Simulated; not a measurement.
# Sb: a two-dimensional strain map, part 2 of 4

Aim: for Sb, strain the cell in the xy plane and along z independently.

DFT r2SCAN, scalar-relativistic, plane waves, PAW. The steps go on from the part before.

### Step 7. p = 0.000, q = -0.080

Input file input.yaml:

```yaml
crystal:
  lattice:
    - [3.3690001795, 0.0, 0.0]
    - [-1.6845000898, 2.9176397408, 0.0]
    - [0.0, 0.0, 4.9036]
  atoms:
    - { symbol: Sb, position: [0.3333333333, 0.6666666667, 0.25] }
    - { symbol: Sb, position: [0.6666666667, 0.3333333333, 0.75] }
basis:
  ecutwfc: 500
kpoints:
  mp_grid: { grid: [18, 18, 10] }
hamiltonian:
  xc: r2scan
scf:
  occupations: { method: gaussian, width: 0.15 }
output:
  forces: true
  stress: true
  eigenvalues: true
  write_density: true
  write_potential: true
  elf: true
  volumetric_format: npy
```

The run is started by

```sh
$ dft run input.yaml --threads 1 --pin off --max-ram 2560MiB --backend cpu --events-out ev --progress --plain --runs-dir out
```

The log of the run, cut to the lines that bear on the results:

```text
[...]
SCF converged after 6 iterations
Free energy (F): -12997.242707 eV
[...]
E sigma→0 (E₀):  -12997.236474 eV
Entropy (-TS):   -0.012466 eV (-6.233 meV/atom)
Fermi energy:    13.427688 eV
[...]
--- Forces (eV/Å), atoms counted from 1 ---
  atom   1  Sb    -0.00000000    -0.00000000     0.00000000
  atom   2  Sb     0.00000000     0.00000000     0.00000000
[...]
--- Stress (GPa, compression-positive) ---
        9.456710      -0.000000       0.000000
        0.000000       9.456710       0.000000
        0.000000       0.000000      10.300104
  P = ⅓ Tr σ = 9.7378 GPa (97.378 kbar)
--- Band table (eV; the first three rows and the last of 222) ---
  k-point 0: bands = ["-16.7676", "-16.7660", "-16.7660", "-16.7410", "-16.7276", "-16.7276", "-16.7174", "-16.7174", "-16.6353", "-16.6353", "-1.0716", "5.0756", "6.8914", "16.3030", "16.3030", "18.7914", "18.7914", "20.8657", "21.7293"]
[...]
```

Run time: 25 s. Hardware: 1 thread of Oxide Virtual Turin-like (Zen 5), shared host; peak memory 0.58 GiB.

Density in a lattice plane of the grid's cell (edges 3.37 and 4.90 Å, at 0.333 of the third edge), which holds Sb.

Ten even steps from ' ' (0.11 e/Å³) to '@' (19.52 e/Å³):
```
                                
                                
                  ..::::..      
                ..==**##==::    
                ::++@@@@**::    
                ..--**##==::    
                  ..::::..      
                                
                                
                                
                                
                                
                                
                                
                                
                                
                                
                                
                                
                                
```
Columns run along the first of these edges and rows up along the second, over one cell in 16 and 20 even steps from the bottom left corner. Atoms in the plane (fractional): Sb at (0.67, 0.75).

ELF in the same plane.

Values, 12 rows by 8 columns:
```
0.42 0.24 0.29 0.43 0.37 0.32 0.34 0.39
0.44 0.31 0.37 0.40 0.23 0.04 0.07 0.32
0.42 0.35 0.40 0.38 0.13 0.00 0.01 0.25
0.44 0.31 0.37 0.40 0.23 0.05 0.08 0.32
0.41 0.24 0.29 0.43 0.37 0.31 0.33 0.39
0.34 0.30 0.31 0.36 0.40 0.39 0.39 0.40
0.41 0.43 0.42 0.39 0.29 0.24 0.25 0.32
0.44 0.40 0.41 0.42 0.30 0.16 0.18 0.37
0.42 0.39 0.39 0.42 0.32 0.15 0.18 0.40
0.44 0.40 0.41 0.42 0.30 0.16 0.18 0.37
0.42 0.43 0.43 0.39 0.29 0.24 0.24 0.32
0.33 0.29 0.30 0.36 0.41 0.40 0.41 0.40
```
Columns run along the first of these edges and rows up along the second, over one cell in 8 and 12 even steps from the bottom left corner. Atoms in the plane (fractional): Sb at (0.67, 0.75).

Both are smooth fields of the valence electrons: close to the nuclei they are not physical.

Maxima of ELF outside the ion cores: 0.47 beside Sb, off the lines to its neighbours, 1.3 Å from Sb; 0.45 on the Sb–Sb line, 1.3 Å from Sb.

### Step 8. p = 0.000, q = 0.080

Edit input.yaml of step 7 so:

```diff
@@ -4,3 +4,3 @@
     - [-1.6845000898, 2.9176397408, 0.0]
-    - [0.0, 0.0, 4.9036]
+    - [0.0, 0.0, 5.7564]
   atoms:
@@ -20,5 +20 @@
   eigenvalues: true
-  write_density: true
-  write_potential: true
-  elf: true
-  volumetric_format: npy
```

The run is started by

```sh
$ dft run input.yaml --threads 1 --pin off --max-ram 2560MiB --backend cpu --events-out ev --progress --plain --runs-dir out
```

The log of the run, cut to the lines that bear on the results:

```text
[...]
SCF converged after 6 iterations
Free energy (F): -12997.389953 eV
[...]
E sigma→0 (E₀):  -12997.384190 eV
Entropy (-TS):   -0.011525 eV (-5.763 meV/atom)
Fermi energy:    10.899641 eV
[...]
--- Forces (eV/Å), atoms counted from 1 ---
  atom   1  Sb    -0.00000000    -0.00000000    -0.00000000
  atom   2  Sb     0.00000000     0.00000000     0.00000000
[...]
--- Stress (GPa, compression-positive) ---
       -1.854894      -0.000000       0.000000
       -0.000000      -1.854894       0.000000
        0.000000       0.000000      -3.059793
  P = ⅓ Tr σ = -2.2565 GPa (-22.565 kbar)
--- Band table (eV; the first three rows and the last of 222) ---
  k-point 0: bands = ["-19.3292", "-19.3154", "-19.3136", "-19.3136", "-19.3105", "-19.3105", "-19.2911", "-19.2911", "-19.2542", "-19.2542", "-2.3462", "0.9790", "4.9634", "14.8664", "14.8664", "15.4552", "16.3335", "16.3335", "19.6335"]
[...]
```

Wall time 20 s (1 thread of Oxide Virtual Turin-like (Zen 5), shared host); peak memory 0.65 GiB.

### Step 9. At p = 0.080, q = -0.080

Edit input.yaml of step 8 so:

```diff
@@ -2,5 +2,5 @@
   lattice:
-    - [3.3690001795, 0.0, 0.0]
-    - [-1.6845000898, 2.9176397408, 0.0]
-    - [0.0, 0.0, 5.7564]
+    - [3.6385201939, 0.0, 0.0]
+    - [-1.819260097, 3.15105092, 0.0]
+    - [0.0, 0.0, 4.9036]
   atoms:
```

The run is started by

```sh
$ dft run input.yaml --threads 1 --pin off --max-ram 2560MiB --backend cpu --events-out ev --progress --plain --runs-dir out
```

The log of the run, cut to the lines that bear on the results:

```text
[...]
SCF converged after 6 iterations
Free energy (F): -12997.440174 eV
[...]
E sigma→0 (E₀):  -12997.433140 eV
Entropy (-TS):   -0.014067 eV (-7.033 meV/atom)
Fermi energy:    10.777418 eV
[...]
--- Forces (eV/Å), atoms counted from 1 ---
  atom   1  Sb    -0.00000000    -0.00000000    -0.00000000
  atom   2  Sb     0.00000000     0.00000000     0.00000000
[...]
--- Stress (GPa, compression-positive) ---
        0.192202       0.000000       0.000000
       -0.000000       0.192202      -0.000000
        0.000000      -0.000000      -3.503687
  P = ⅓ Tr σ = -1.0398 GPa (-10.398 kbar)
--- Band table (eV; the first three rows and the last of 222) ---
  k-point 0: bands = ["-19.2503", "-19.2503", "-19.2384", "-19.2070", "-19.1998", "-19.1998", "-19.1945", "-19.1945", "-19.1467", "-19.1467", "-2.3766", "3.4012", "5.5472", "12.3515", "12.3515", "14.7971", "14.7971", "16.8019", "17.7899"]
[...]
```

It took 17 s on 1 thread of Oxide Virtual Turin-like (Zen 5), shared host; peak memory 0.65 GiB.

### Step 10. Point p = 0.080, q = 0.000

Edit input.yaml of step 9 so:

```diff
@@ -4,3 +4,3 @@
     - [-1.819260097, 3.15105092, 0.0]
-    - [0.0, 0.0, 4.9036]
+    - [0.0, 0.0, 5.33]
   atoms:
```

The run is started by

```sh
$ dft run input.yaml --threads 1 --pin off --max-ram 2560MiB --backend cpu --events-out ev --progress --plain --runs-dir out
```

The log of the run, cut to the lines that bear on the results:

```text
Warning: RAYON_NUM_THREADS=1 ignored (pool sized by the plan → 1); use --threads N
[...]
[... 3 set-up lines as earlier in the session ...]
[...]
Crystal: 2 atoms, lattice volume = 61.109 Å³
Basis set: ecut = 500 eV, 1555 PW (Γ), exchange–correlation on 108×108×160 points (64 copies of the dense FFT grid, shifted against one another)
[...]
--- Stress (GPa, compression-positive) ---
       -4.887485      -0.000000       0.000000
       -0.000000      -4.887485       0.000000
        0.000000       0.000000      -6.720929
  P = ⅓ Tr σ = -5.4986 GPa (-54.986 kbar)
--- Band table (eV; the first three rows and the last of 222) ---
  k-point 0: bands = ["-20.4589", "-20.4589", "-20.4558", "-20.4504", "-20.4355", "-20.4355", "-20.4321", "-20.4321", "-20.4009", "-20.4009", "-2.9535", "1.3554", "4.5160", "11.7179", "11.7179", "13.6283", "13.6283", "15.4901", "16.2334"]
[...]
```

Wall time 13 s (1 thread of Oxide Virtual Turin-like (Zen 5), shared host); peak memory 0.67 GiB.

### Step 11. At p = 0.080, q = 0.080

Edit input.yaml of step 10 so:

```diff
@@ -4,3 +4,3 @@
     - [-1.819260097, 3.15105092, 0.0]
-    - [0.0, 0.0, 5.33]
+    - [0.0, 0.0, 5.7564]
   atoms:
@@ -20 +20,5 @@
   eigenvalues: true
+  write_density: true
+  write_potential: true
+  elf: true
+  volumetric_format: npy
```

The run is started by

```sh
$ dft run input.yaml --threads 1 --pin off --max-ram 2560MiB --backend cpu --events-out ev --progress --plain --runs-dir out
```

The log of the run, cut to the lines that bear on the results:

```text
[...]
SCF converged after 6 iterations
Free energy (F): -12997.055339 eV
[...]
E sigma→0 (E₀):  -12997.046042 eV
Entropy (-TS):   -0.018594 eV (-9.297 meV/atom)
Fermi energy:    8.570131 eV
[...]
--- Forces (eV/Å), atoms counted from 1 ---
  atom   1  Sb     0.00000000    -0.00000000     0.00000000
  atom   2  Sb    -0.00000000     0.00000000     0.00000000
[...]
--- Stress (GPa, compression-positive) ---
       -7.895229      -0.000000       0.000000
       -0.000000      -7.895229       0.000000
        0.000000       0.000000      -7.607329
  P = ⅓ Tr σ = -7.7993 GPa (-77.993 kbar)
--- Band table (eV; the first three rows and the last of 222) ---
  k-point 0: bands = ["-21.5102", "-21.5054", "-21.5029", "-21.5029", "-21.5000", "-21.5000", "-21.4980", "-21.4980", "-21.4715", "-21.4715", "-3.4761", "-0.2968", "3.7509", "11.1203", "11.1203", "12.5568", "12.5568", "13.1679", "15.7303"]
[...]
```

Run time: 18 s. Hardware: 1 thread of Oxide Virtual Turin-like (Zen 5), shared host; peak memory 0.7 GiB.

Density in a lattice plane of the grid's cell (edges 3.64 and 5.76 Å, at 0.333 of the third edge), which holds Sb.

Ten even steps from ' ' (0.07 e/Å³) to '@' (20.18 e/Å³):
```
                                
                                
                  ........      
                ..--++**==..    
                ..==@@@@**::    
                ..--++**--..    
                    ......      
                                
                                
                                
                                
                                
                                
                                
                                
                                
                                
                                
                                
                                
```
Columns run along the first of these edges and rows up along the second, over one cell in 16 and 20 even steps from the bottom left corner. Atoms in the plane (fractional): Sb at (0.67, 0.75).

ELF in the same plane.

Ten even steps from '0' (0.00) to '9' (0.49):
```
5433357999889998
8533579987777889
9754699864324678
9865798741000368
9966898630000257
9865798741000368
9754699864224678
8533579987767889
5432357999889998
4444445678888765
5677765444554445
8999987543333357
9999999753223468
9988999864223579
9888899864223589
9988999864223579
9999999753223468
8999987543333357
5677765445555445
4444445678998765
```
Columns run along the first of these edges and rows up along the second, over one cell in 16 and 20 even steps from the bottom left corner. Atoms in the plane (fractional): Sb at (0.67, 0.75).

Both are smooth fields of the valence electrons: close to the nuclei they are not physical.

Outside the cores ELF peaks at 0.51 beside Sb, off the lines to its neighbours, 1.3 Å from Sb.

### Step 12. At p = -0.080, q = -0.040

Edit input.yaml of step 11 so:

```diff
@@ -2,5 +2,5 @@
   lattice:
-    - [3.6385201939, 0.0, 0.0]
-    - [-1.819260097, 3.15105092, 0.0]
-    - [0.0, 0.0, 5.7564]
+    - [3.0994801651, 0.0, 0.0]
+    - [-1.5497400826, 2.6842285615, 0.0]
+    - [0.0, 0.0, 5.1168]
   atoms:
```

The run is started by

```sh
$ dft run input.yaml --threads 1 --pin off --max-ram 2560MiB --backend cpu --events-out ev --progress --plain --runs-dir out
```

The log of the run, cut to the lines that bear on the results:

```text
[...]
SCF converged after 7 iterations
Free energy (F): -12996.657754 eV
[...]
E sigma→0 (E₀):  -12996.652408 eV
Entropy (-TS):   -0.010691 eV (-5.345 meV/atom)
Fermi energy:    15.963167 eV
[...]
--- Forces (eV/Å), atoms counted from 1 ---
  atom   1  Sb     0.00000000     0.00000000     0.00000000
  atom   2  Sb    -0.00000000    -0.00000000     0.00000000
[...]
--- Stress (GPa, compression-positive) ---
       26.380792       0.000000       0.000000
       -0.000000      26.380792       0.000000
        0.000000       0.000000      24.990130
  P = ⅓ Tr σ = 25.9172 GPa (259.172 kbar)
--- Band table (eV; the first three rows and the last of 222) ---
  k-point 0: bands = ["-14.5221", "-14.5126", "-14.5015", "-14.5015", "-14.4896", "-14.4896", "-14.4493", "-14.4493", "-14.3358", "-14.3358", "0.0973", "5.5475", "7.9525", "21.0902", "21.0902", "23.3298", "23.3298", "23.4366", "25.6196"]
[...]
```

Wall time 11 s (1 thread of Oxide Virtual Turin-like (Zen 5), shared host); peak memory 0.58 GiB.

Density in a lattice plane of the grid's cell (edges 3.10 and 5.12 Å, at 0.333 of the third edge), which holds Sb.

Ten even steps from ' ' (0.15 e/Å³) to '@' (19.32 e/Å³):
```
                            
                            
                ..::::..    
              ..==##**--..  
              ::**@@@@++..  
              ..==##**--..  
                ..::::..    
                            
                            
                            
                            
                            
                            
                            
                            
                            
                            
                            
                            
                            
```
Columns run along the first of these edges and rows up along the second, over one cell in 14 and 20 even steps from the bottom left corner. Atoms in the plane (fractional): Sb at (0.67, 0.75).

ELF in the same plane.

Values, 12 rows by 8 columns:
```
0.40 0.25 0.29 0.41 0.37 0.33 0.35 0.39
0.40 0.36 0.40 0.37 0.21 0.05 0.07 0.30
0.38 0.41 0.42 0.35 0.08 0.00 0.00 0.20
0.40 0.36 0.40 0.37 0.21 0.05 0.07 0.30
0.40 0.25 0.29 0.41 0.37 0.33 0.35 0.39
0.30 0.27 0.28 0.33 0.40 0.42 0.42 0.38
0.40 0.41 0.40 0.37 0.29 0.24 0.25 0.32
0.40 0.37 0.38 0.40 0.34 0.21 0.24 0.38
0.38 0.35 0.36 0.39 0.36 0.23 0.26 0.40
0.40 0.37 0.38 0.40 0.34 0.21 0.24 0.38
0.40 0.41 0.40 0.37 0.29 0.24 0.25 0.32
0.30 0.27 0.28 0.33 0.40 0.42 0.42 0.38
```
Columns run along the first of these edges and rows up along the second, over one cell in 8 and 12 even steps from the bottom left corner. Atoms in the plane (fractional): Sb at (0.67, 0.75).

Both are smooth fields of the valence electrons: close to the nuclei they are not physical.

### Step 13. Point p = -0.080, q = 0.040

Edit input.yaml of step 12 so:

```diff
@@ -4,3 +4,3 @@
     - [-1.5497400826, 2.6842285615, 0.0]
-    - [0.0, 0.0, 5.1168]
+    - [0.0, 0.0, 5.5432]
   atoms:
```

The run is started by

```sh
$ dft run input.yaml --threads 1 --pin off --max-ram 2560MiB --backend cpu --events-out ev --progress --plain --runs-dir out
```

The log of the run, cut to the lines that bear on the results:

```text
[...]
SCF converged after 7 iterations
Free energy (F): -12997.020507 eV
[...]
E sigma→0 (E₀):  -12997.014638 eV
Entropy (-TS):   -0.011736 eV (-5.868 meV/atom)
Fermi energy:    14.395716 eV
[...]
--- Forces (eV/Å), atoms counted from 1 ---
  atom   1  Sb     0.00000000     0.00000000     0.00000000
  atom   2  Sb    -0.00000000    -0.00000000     0.00000000
[...]
--- Stress (GPa, compression-positive) ---
       18.252459       0.000000       0.000000
        0.000000      18.252459       0.000000
        0.000000       0.000000      10.530997
  P = ⅓ Tr σ = 15.6786 GPa (156.786 kbar)
--- Band table (eV; the first three rows and the last of 222) ---
  k-point 0: bands = ["-15.9988", "-15.9797", "-15.9797", "-15.9736", "-15.9736", "-15.9724", "-15.8926", "-15.8926", "-15.8348", "-15.8348", "-0.6692", "3.2963", "6.9105", "19.3160", "20.2409", "20.2409", "21.9820", "21.9820", "23.6834"]
[...]
```

Wall time 20 s (1 thread of Oxide Virtual Turin-like (Zen 5), shared host); peak memory 0.61 GiB.

Density in a lattice plane of the grid's cell (edges 3.10 and 5.54 Å, at 0.333 of the third edge), which holds Sb.

Ten even steps from ' ' (0.13 e/Å³) to '@' (20.46 e/Å³):
```
                            
                            
                ........    
              ..==**++--..  
              ::**@@@@++..  
              ..==**++--..  
                ........    
                            
                            
                            
                            
                            
                            
                            
                            
                            
                            
                            
                            
                            
```
Columns run along the first of these edges and rows up along the second, over one cell in 14 and 20 even steps from the bottom left corner. Atoms in the plane (fractional): Sb at (0.67, 0.75).

ELF in the same plane.

Ten even steps from ' ' (0.00) to '@' (0.43):
```
##++====**%%@@@@@@@@@@@@@@@@
@@##++**%%@@@@%%%%####%%%%@@
@@@@##%%@@@@%%**==::--++##%%
@@@@@@@@@@%%**--      ..==##
%%@@@@@@@@%%**..        --##
@@@@@@@@@@%%**--      ..==##
@@@@##%%@@@@%%**==::--++##%%
@@##++**%%@@@@%%%%####%%%%@@
##++====**%%@@@@@@@@@@@@@@@@
++++++++++**##%%@@@@@@@@%%**
##%%%%%%####****************
@@@@@@@@@@@@##**++====++**%%
@@@@%%@@@@@@@@##++==++**%%@@
%%%%%%%%%%@@@@%%**++++##%%@@
%%%%%%%%%%@@@@%%**++++##@@@@
%%%%%%%%%%@@@@%%**++++##%%@@
@@@@%%@@@@@@@@##++==++**%%@@
@@@@@@@@@@@@##**++====++**%%
##%%%%%%####****************
++++++++++**##%%@@@@@@@@%%**
```
Columns run along the first of these edges and rows up along the second, over one cell in 14 and 20 even steps from the bottom left corner. Atoms in the plane (fractional): Sb at (0.67, 0.75).

Both are smooth fields of the valence electrons: close to the nuclei they are not physical.

The highest ELF values outside the cores: 0.45 on the Sb–Sb line, 1.3 Å from Sb.

(Continued in part 3 of 4.)
